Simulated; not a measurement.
**ClFH3OSi2 radical: a few dozen steps of dynamics**

What does ClFH3OSi2 radical do in its first 25 fs with a Nosé-Hoover thermostat, with the temperature set to 1500 K?

Method: r2SCAN/def2-SVP with rVV10 dispersion; program: unnamed code, Gaussian basis.

## 1. The relaxed structure

The structure was relaxed beforehand with PBE0-D4 in a triple-zeta def2 set.

SMILES `F[Si](Cl)O[SiH3]`, 8 atoms, charge 0, spin multiplicity 2.

Atoms are counted from 1 here; the program's logs count them from 0.

Bond lengths: F1–Si2 1.595 Å, Si2–Cl3 2.047 Å, Si2–O4 1.609 Å, O4–Si5 1.649 Å, Si5–H6 1.483 Å, Si5–H7 1.482 Å, Si5–H8 1.481 Å. Angles: F1–Si2–Cl3 107.7°, F1–Si2–O4 109.0°, Cl3–Si2–O4 109.5°, Si2–O4–Si5 150.3°, O4–Si5–H6 109.6°, O4–Si5–H7 109.3°, O4–Si5–H8 107.6°, H6–Si5–H7 109.9°, H6–Si5–H8 110.1°, H7–Si5–H8 110.3°.

## 2. Dynamics

The input, in.yaml:

```yaml
crystal:
  periodic: [false, false, false]
  atoms:
    - {symbol: F, position_ang: [-1.121324, 1.008719, -1.921490]}
    - {symbol: Si, position_ang: [-1.302592, -0.398647, -1.193575]}
    - {symbol: Cl, position_ang: [-0.844233, -1.863547, -2.547729]}
    - {symbol: O, position_ang: [-0.285380, -0.478872, 0.050638]}
    - {symbol: Si, position_ang: [0.697592, 0.262725, 1.147587]}
    - {symbol: H, position_ang: [0.004888, 1.444701, 1.716436]}
    - {symbol: H, position_ang: [1.949421, 0.685613, 0.475405]}
    - {symbol: H, position_ang: [0.993829, -0.717792, 2.216930]}
basis:
  gaussian: {orbitals: def2-SVP}
magnetization: {spin_polarized: true, initial_magnetization: 1}
hamiltonian: {xc: {name: r2SCAN}, dispersion: rvv10}
md: {timestep: 0.5 fs, n_steps: 50, ensemble: nvt_nose_hoover, temperature: 1500, initial_velocities: maxwell_boltzmann, seed: 669}
```

Command:

```console
$ dft run in.yaml --threads 4 --pin off --events-out ev --progress --plain --max-ram 10444MiB
```

Standard output (excerpt; [...] marks lines left out):

```text
Functional definition: r2SCAN+rVV10
  name "r2SCAN+rVV10"
  cite "Furness, Kaplan, Ning, Perdew & Sun, J. Phys. Chem. Lett. 11, 8208 (2020) doi:10.1021/acs.jpclett.0c02405"
  cite "Furness, Kaplan, Ning, Perdew & Sun, J. Phys. Chem. Lett. 11, 9248 (2020) doi:10.1021/acs.jpclett.0c03077"
  cite "Vydrov & Van Voorhis, J. Chem. Phys. 133, 244103 (2010) doi:10.1063/1.3521275"
  cite "Sabatini, Gorni & de Gironcoli, Phys. Rev. B 87, 041108(R) (2013) doi:10.1103/PhysRevB.87.041108"
  cite "Ning et al., Phys. Rev. B 106, 075422 (2022) doi:10.1103/PhysRevB.106.075422"
  parent "r2scan"
[...]
1052 factors; their error is unknown
[...]
mean field -33074.59007755 eV, -1215.4687665875 hartree, gradient 1.6e-5 eV, S^2 0.752117; 0 other end points of the search recorded, 0 dependent functions left out
[...]
reference -33074.59008889 eV, -1215.4687670043 hartree; 33, 32 occupied and 64, 65 virtual orbitals, 1052 factors
md step     0: t =     0.00 fs  T =  1500.0 K  F+E_penalty+E_count = -33074.59007755 eV  E_kin = 1.163340 eV  conserved = -33073.42673756 eV  (32 SCF iters)
[...]
md step    12: t =     6.00 fs  T =   704.7 K  F+E_penalty+E_count = -33073.97163967 eV  E_kin = 0.546539 eV  conserved = -33073.42540207 eV  (36 SCF iters)
[...]
md step    24: t =    12.00 fs  T =   685.9 K  F+E_penalty+E_count = -33073.95554369 eV  E_kin = 0.531925 eV  conserved = -33073.42563554 eV  (34 SCF iters)
[...]
md step    36: t =    18.00 fs  T =  1112.2 K  F+E_penalty+E_count = -33074.28114829 eV  E_kin = 0.862616 eV  conserved = -33073.42629177 eV  (34 SCF iters)
[...]
md step    48: t =    24.00 fs  T =  1007.6 K  F+E_penalty+E_count = -33074.19222609 eV  E_kin = 0.781473 eV  conserved = -33073.42616395 eV  (37 SCF iters)
[...]
md step    49: t =    24.50 fs  T =  1005.9 K  F+E_penalty+E_count = -33074.19025023 eV  E_kin = 0.780162 eV  conserved = -33073.42621997 eV  (37 SCF iters)
[...]
md step    50: t =    25.00 fs  T =   997.8 K  F+E_penalty+E_count = -33074.18325279 eV  E_kin = 0.773887 eV  conserved = -33073.42622856 eV  (33 SCF iters)
Total energy: -33074.18326409 eV, -1215.4538164687 hartree
Atom 0 at    -1.034193     1.051116    -1.854695 Å, force     0.546920     0.582932    -0.414145 eV/Å
Atom 1 at    -1.213483    -0.412454    -1.227659 Å, force    -1.506638    -0.858591     0.294917 eV/Å
Atom 2 at    -0.933218    -1.923305    -2.633578 Å, force     0.357286     0.294060     0.119326 eV/Å
Atom 3 at    -0.331583    -0.599397     0.128401 Å, force     1.469060     1.179201     1.358515 eV/Å
Atom 4 at     0.690207     0.367611     1.191658 Å, force    -1.261774    -0.442965     0.052453 eV/Å
Atom 5 at     0.090885     1.307838     2.242187 Å, force    -0.483956    -0.675640    -0.483841 eV/Å
Atom 6 at     1.357206     1.391819     0.387764 Å, force     0.652127    -0.101151    -0.518671 eV/Å
Atom 7 at     1.443645    -0.609263     2.026586 Å, force     0.226976     0.022153    -0.408554 eV/Å
Dipole moment:     0.187445     0.109878     0.322348 e Å
```

It took 1.7 min on 4 threads of Intel Xeon 6975P-C, shared host.

## 3. The trajectory

One row in 4; energies are counted from the first frame:

```
time (fs)  T (K)  potential (meV)  conserved (meV)  O4–Si5 (Å)
      0.0   1500              0.0             0.00       1.649
      2.0   1366            103.8             0.15       1.620
      4.0   1028            366.6             0.86       1.596
      6.0    705            618.4             1.34       1.585
      8.0    546            741.9             1.30       1.586
     10.0    554            736.1             1.15       1.602
     12.0    686            634.5             1.10       1.628
     14.0    913            459.4             0.70       1.659
     16.0   1106            310.7             0.11       1.692
     18.0   1112            308.9             0.45       1.720
     20.0   1016            386.8             1.05       1.742
     22.0    985            413.2             1.00       1.756
     24.0   1008            397.9             0.57       1.763
```

Positions (Å) and forces (eV/Å) at 25.0 fs:

```xyz
8

F    -1.034    1.051   -1.855    0.547    0.583   -0.414
Si   -1.213   -0.412   -1.228   -1.507   -0.859    0.295
Cl   -0.933   -1.923   -2.634    0.357    0.294    0.119
O    -0.332   -0.599    0.128    1.469    1.179    1.359
Si    0.690    0.368    1.192   -1.262   -0.443    0.052
H     0.091    1.308    2.242   -0.484   -0.676   -0.484
H     1.357    1.392    0.388    0.652   -0.101   -0.519
H     1.444   -0.609    2.027    0.227    0.022   -0.409
```

## 4. Summary of results

| quantity | value |
| --- | --- |
| length | 50 steps of 0.5 fs |
| temperature, first and last frame | 1500, 998 K |
| temperature, second half | mean 1005 K, from 736 to 1134 K |
| swing of the potential | 753 meV |
| largest change of the conserved energy | 1.37 meV |
| range of O4–Si5 | 1.584 to 1.763 Å |

From 1500 K at the start the temperature swings between 532 and 1500 K: with 8 atoms it has no steady value yet; starting near a minimum, about half of the kinetic energy flows into the potential. The conserved energy moves by 1.37 meV, 0.2 % of the potential's swing, so the step is short enough for this stretch. O4–Si5 swings most, by 0.18 Å; no bond breaks. A run of 25 fs gives no averages.
